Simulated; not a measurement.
# Al3FH5NO: inputs that go wrong

3 inputs were typed for Al3FH5NO. Each is run as it stands; the log then has to tell whether the result can be used.

Program: an electronic-structure code, Gaussian basis. Level of theory: the settings change from run to run. These are calculated values, not measurements.

## Step 1: The relaxed structure

An earlier PBE0-D4 in a triple-zeta def2 set relaxation fixed the geometry.

11 atoms, charge 0, spin multiplicity 1.

Atoms are counted from 1 here; the program's logs count them from 0.

Bond lengths: N1–Al2 1.770 Å, N1–H7 1.010 Å, N1–H8 1.008 Å, Al2–Al3 2.591 Å, Al2–H9 1.593 Å, Al3–O4 1.707 Å, Al3–H10 1.593 Å, O4–Al5 1.670 Å, Al5–F6 1.657 Å, Al5–H11 1.565 Å. Angles: Al2–N1–H7 124.4°, Al2–N1–H8 125.3°, H7–N1–H8 110.4°, N1–Al2–Al3 113.3°, N1–Al2–H9 116.6°, Al3–Al2–H9 130.0°, Al2–Al3–O4 113.6°, Al2–Al3–H10 131.4°, O4–Al3–H10 115.0°, Al3–O4–Al5 151.3°, O4–Al5–F6 118.0°, O4–Al5–H11 124.4°, F6–Al5–H11 117.6°.

## Step 2: Try 1

in.yaml reads:

```yaml
crystal:
  periodic: [false, false, false]
  atoms:
    - {symbol: N, position_ang: [-1.696848, 1.167989, 0.061854]}
    - {symbol: Al, position_ang: [-1.202116, 0.548518, -1.520438]}
    - {symbol: Al, position_ang: [0.941199, -0.904631, -1.429228]}
    - {symbol: O, position_ang: [1.591856, -1.065523, 0.140268]}
    - {symbol: Al, position_ang: [1.559922, -0.745550, 1.778522]}
    - {symbol: F, position_ang: [0.326807, 0.193936, 2.363454]}
    - {symbol: H, position_ang: [-1.205349, 0.984873, 0.925307]}
    - {symbol: H, position_ang: [-2.502421, 1.749263, 0.233465]}
    - {symbol: H, position_ang: [-2.114284, 0.951886, -2.762314]}
    - {symbol: H, position_ang: [1.748740, -1.664265, -2.573651]}
    - {symbol: H, position_ang: [2.617691, -1.273496, 2.803460]}
basis:
  gaussian: {orbitals: def2-TZVPP, nuclear_model: gaussian}
hamiltonian: {xc: {name: PBE1PBE}}
accuracy: high
output: {forces: true}
```

On the command line:

```
$ dft run in.yaml --threads 4 --pin off --events-out ev --progress --plain --max-ram 10444MiB
```

Standard output:

```text
Error: YAML parse error: error: line 17 column 19: hamiltonian.xc: no functional is named "PBE1PBE"; the names, which are not case-sensitive, are SVWN5, SPW92, PBE, PBE0, PBEsol, revPBE, revPBE0, RPBE, rPW86-PBE, HSE06, wPBEh, LC-wPBE, HISS, HF, BLYP, B3LYP, B3LYP5, BHLYP, CAM-B3LYP, r2SCAN, r2SCANh, r2SCAN0, r2SCAN50, B97, wB97, wB97X, wB97X-V, B97M-V, wB97M-V, B2PLYP, B2GP-PLYP, PBE0-DH, PBE-QIDH
  --> <input>:17:19
   |
15 | basis:
16 |   gaussian: {orbitals: def2-TZVPP, nuclear_model: gaussian}
17 | hamiltonian: {xc: {name: PBE1PBE}}
   |                   ^ hamiltonian.xc: no functional is named "PBE1PBE"; the names, which are not case-sensitive, are SVWN5, SPW92, PBE, PBE0, PBEsol, revPBE, revPBE0, RPBE, rPW86-PBE, HSE06, wPBEh, LC-wPBE, HISS, HF, BLYP, B3LYP, B3LYP5, BHLYP, CAM-B3LYP, r2SCAN, r2SCANh, r2SCAN0, r2SCAN50, B97, wB97, wB97X, wB97X-V, B97M-V, wB97M-V, B2PLYP, B2GP-PLYP, PBE0-DH, PBE-QIDH
18 | accuracy: high
19 | output: {forces: true}
   |
```

Wall time 0.05 s (4 threads of Intel Xeon Platinum 8259CL at 2.50GHz, shared host).

Diagnosis: The program refused the input. The method's name isn't one that the program takes here. Cure: name a functional that the program knows.

## Step 3: Try 2

in.yaml reads:

```yaml
crystal:
  periodic: [false, false, false]
  atoms:
    - {symbol: N, position_ang: [-1.666265, 1.175495, 0.049670]}
    - {symbol: Al, position_ang: [0.951661, -0.875515, -1.145676]}
    - {symbol: Al, position_ang: [0.901661, -0.925515, -1.445676]}
    - {symbol: O, position_ang: [1.584909, -1.048178, 0.165484]}
    - {symbol: Al, position_ang: [1.537429, -0.728501, 1.768763]}
    - {symbol: F, position_ang: [0.354493, 0.199397, 2.416836]}
    - {symbol: H, position_ang: [-1.243343, 1.004655, 0.924040]}
    - {symbol: H, position_ang: [-2.539158, 1.697520, 0.248793]}
    - {symbol: H, position_ang: [-2.125563, 0.931523, -2.777490]}
    - {symbol: H, position_ang: [1.743443, -1.683529, -2.533891]}
    - {symbol: H, position_ang: [2.593477, -1.309033, 2.799300]}
basis:
  gaussian: {orbitals: STO-3G, final_grid: {core_spheres: 20, valence_spheres: 16, degree: 47}, point_charges: [{charge: 2.00, position_ang: [5.346, 0.298, -0.410]}]}
magnetization: {spin_polarized: true, initial_magnetization: 2}
hamiltonian: {xc: {name: SPW92}}
scf: {lower_state_search: light}
output: {forces: true}
```

The command is unchanged.

Standard output:

```text
Functional definition: SPW92
  name "SPW92"
  cite "Dirac, Proc. Camb. Phil. Soc. 26, 376 (1930) doi:10.1017/S0305004100016108"
  cite "Slater, Phys. Rev. 81, 385 (1951) doi:10.1103/PhysRev.81.385"
  cite "Perdew & Wang, Phys. Rev. B 45, 13244 (1992) doi:10.1103/PhysRevB.45.13244"
  exchange = slater_x
  correlation = pw_c
576 factors; integrals over basis functions are off by at most 4.7e-5 eV
mean field evaluation 1: about -23870.1732 eV, gradient 5.8e1 eV
mean field evaluation 2: about -23632.5870 eV, gradient 9.0e1 eV
mean field evaluation 4: about -23879.3602 eV, gradient 2.6e1 eV
mean field evaluation 8: about -23894.6489 eV, gradient 2.4e0 eV
mean field evaluation 16: about -23894.6557 eV, gradient 4.0e-3 eV
mean field -23894.65567599 eV, -878.1123997133 hartree, gradient 5.2e-5 eV, S^2 2.002107; 0 other end points of the search recorded, 0 dependent functions left out
the calculation of the forces begins
reference -23894.65570510 eV, -878.1124007832 hartree; 35, 33 occupied and 12, 14 virtual orbitals, 576 factors
Total energy: -23894.65570510 eV, -878.1124007832 hartree
Atom 0 at    -1.666265     1.175495     0.049670 Å, force     0.119043    -0.428114    -6.097361 eV/Å
Atom 1 at     0.951661    -0.875515    -1.145676 Å, force  2160.960130  2145.260729 12932.223126 eV/Å
Atom 2 at     0.901661    -0.925515    -1.445676 Å, force -2158.864823 -2149.676630 -12945.428548 eV/Å
Atom 3 at     1.584909    -1.048178     0.165484 Å, force     2.388342     2.556564    13.107155 eV/Å
Atom 4 at     1.537429    -0.728501     1.768763 Å, force    -0.587097     0.072856     4.851386 eV/Å
Atom 5 at     0.354493     0.199397     2.416836 Å, force     0.264625    -0.196593    -0.802228 eV/Å
Atom 6 at    -1.243343     1.004655     0.924040 Å, force     1.775432    -0.660055     5.305508 eV/Å
Atom 7 at    -2.539158     1.697520     0.248793 Å, force    -1.617218     0.949450     0.972411 eV/Å
Atom 8 at    -2.125563     0.931523    -2.777490 Å, force     0.039779    -0.012395     0.069321 eV/Å
Atom 9 at     1.743443    -1.683529    -2.533891 Å, force    -3.793059     1.595062    -2.424405 eV/Å
Atom 10 at     2.593477    -1.309033     2.799300 Å, force    -0.660440     0.597308    -1.557024 eV/Å
Dipole moment:    -0.107635     0.088687     0.871192 e Å
```

Wall time 1.4 s (4 threads of Intel Xeon Platinum 8259CL at 2.50GHz, shared host).

What is wrong: The run converged, but a converged run isn't a right one. One atom was put on top of another. The shortest distance is 0.31 Å (Al2–Al3), against 1.01 Å in the relaxed molecule. It also asks for charge 0 and multiplicity 3, another species or state than the molecule above. Its energy is no property of the relaxed molecule. Cure: restore the atom's position, and remove the point charge, and set charge and spin to those of the species named.

## Step 4: Try 3

in.yaml reads:

```yaml
crystal:
  periodic: [false, false, false]
  atoms:
    - {symbol: N, position_ang: [-3.206580, 2.207180, 0.116888]}
    - {symbol: Al, position_ang: [-2.271670, 1.036549, -2.873213]}
    - {symbol: Al, position_ang: [1.778609, -1.709505, -2.700850]}
    - {symbol: O, position_ang: [3.008174, -2.013547, 0.265068]}
    - {symbol: Al, position_ang: [2.947827, -1.408886, 3.360920]}
    - {symbol: F, position_ang: [0.617575, 0.366487, 4.466283]}
    - {symbol: H, position_ang: [-2.277780, 1.861140, 1.748578]}
    - {symbol: H, position_ang: [-4.728892, 3.305630, 0.441185]}
    - {symbol: H, position_ang: [-3.995419, 1.798805, -5.220019]}
    - {symbol: H, position_ang: [3.304641, -3.145007, -4.863497]}
    - {symbol: H, position_ang: [4.946722, -2.406560, 5.297774]}
basis:
  gaussian: {orbitals: aug-pcseg-2}
hamiltonian: {xc: {name: wB97}}
```

The command is unchanged.

Standard output:

```text
Functional definition: wB97
  name "wB97"
  cite "Chai & Head-Gordon, J. Chem. Phys. 128, 084106 (2008) doi:10.1063/1.2834918"
  cite "Becke, J. Chem. Phys. 107, 8554 (1997) doi:10.1063/1.475007"
  parameter omega = 0.4/bohr
  parameter cx1 = 1.13116
  parameter cx2 = -2.74915
  parameter cx3 = 12.0900
  parameter cx4 = -5.71642
  parameter css1 = -2.55352
  parameter css2 = 11.8926
  parameter css3 = -26.9452
  parameter css4 = 17.0927
  parameter cos1 = 3.99051
  parameter cos2 = -17.0066
  parameter cos3 = 1.07292
  parameter cos4 = 8.88211
  # The coefficients of nought are those of the uniform gas.
  exchange = spin_sum(e_x_unif_sr(omega)*poly(b97_u_x, 1, cx1, cx2, cx3, cx4)) + exact_x_lr(omega)
  correlation = spin_sum(e_c_pw_same_spin*poly(b97_u_same, 1, css1, css2, css3, css4))
      + integral(e_c_pw_opposite_spin*poly(b97_u_opposite, 1, cos1, cos2, cos3, cos4))
1819 factors; their error is unknown
1001 factors; integrals over basis functions are off by at most 1.9e-4 eV
mean field evaluation 1: about -26054.1713 eV, gradient 1.2e2 eV
mean field evaluation 2: about -25496.2470 eV, gradient 3.1e2 eV
mean field evaluation 4: about -26025.1974 eV, gradient 1.4e2 eV
mean field evaluation 8: about -26092.0271 eV, gradient 1.6e1 eV
mean field evaluation 16: about -26093.7137 eV, gradient 1.3e-1 eV
mean field evaluation 32: about -26092.2995 eV, gradient 1.6e1 eV
mean field -26093.71373068 eV, -958.9262926480 hartree, gradient 6.4e-6 eV, S^2 0.000000; 6 other end points of the search recorded, 0 dependent functions left out
reference -26093.71368862 eV, -958.9262911024 hartree; 34, 34 occupied and 369, 369 virtual orbitals, 1819 factors
Total energy: -26093.71368862 eV, -958.9262911024 hartree
```

It took 74 s on 4 threads of Intel Xeon Platinum 8259CL at 2.50GHz, shared host; peak memory 2.3 GiB.

What is wrong: The run converged, but a converged run isn't a right one. The coordinates are in bohr but typed as ångström. The shortest distance is 1.91 Å (N1–H8), against 1.01 Å in the relaxed molecule. Its energy is no property of the relaxed molecule. Fix: take the coordinates from the file in ångström.

## Step 5: How the tries ended

| try | level | ended | cause | time |
| --- | --- | --- | --- | --- |
| 1 | PBE1PBE/def2-TZVPP | refused | the method's name isn't one that the program takes here | 0.05 s |
| 2 | SPW92/STO-3G | converged | one atom was put on top of another | 1.4 s |
| 3 | wB97/aug-pcseg-2 | converged | the coordinates are in bohr but typed as ångström | 74 s |

1 refused, 2 converged. A refusal costs next to no computing time. The dangerous case is the input that converges on a wrong geometry, charge, spin, basis or grid: often only a look at the input shows it.
